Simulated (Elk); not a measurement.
## IrRu: equation of state with LDA

Crystal: IrRu.

```
CELL_PARAMETERS angstrom
1.34814 0.77835 4.42578
-1.34814 0.77835 4.42578
0.00000 -1.55670 4.42578
ATOMIC_POSITIONS crystal
Ir 0.00000 0.00000 0.00000
Ru 0.50000 0.50000 0.50000
```

The cell comes from a database or a generator and needn't be the stable form of this composition.

| Item | Value |
| --- | --- |
| Program | Elk 11.2.3 (patched build) |
| Task | equation of state |
| Functional | LDA |
| Potentials or basis | APW+lo converged |
| rgkmax | 10 |
| k mesh | 11 × 11 × 11 |
| Occupations | fermi-dirac, width 0.05 eV |
| Spin | no spin polarisation |

```yaml
Equilibrium_volume: 13.47 Å³/atom
Bulk_modulus_at_fixed_shape_and_positions: 384 GPa
Pressure_derivative_of_the_bulk_modulus: 4.8
```

Energy against volume, from the lowest point:
| volume (Å³/atom) | energy (meV/atom) |
| --- | --- |
| 13.096 | 12.70 |
| 13.375 | 0.00 |
| 13.654 | 2.26 |
| 13.932 | 16.72 |
| 14.211 | 42.83 |
| 14.490 | 79.02 |
| 14.768 | 124.03 |

All runs of the series together: 28 min on 2 threads of Arm Neoverse V2, with other jobs on the host.

Caveat: the cell was scaled at fixed shape and fractional positions, which overstates the stiffness of a crystal with free parameters, most of all of layers and chains. Spin-orbit coupling is left out, which matters for the levels of Ir.
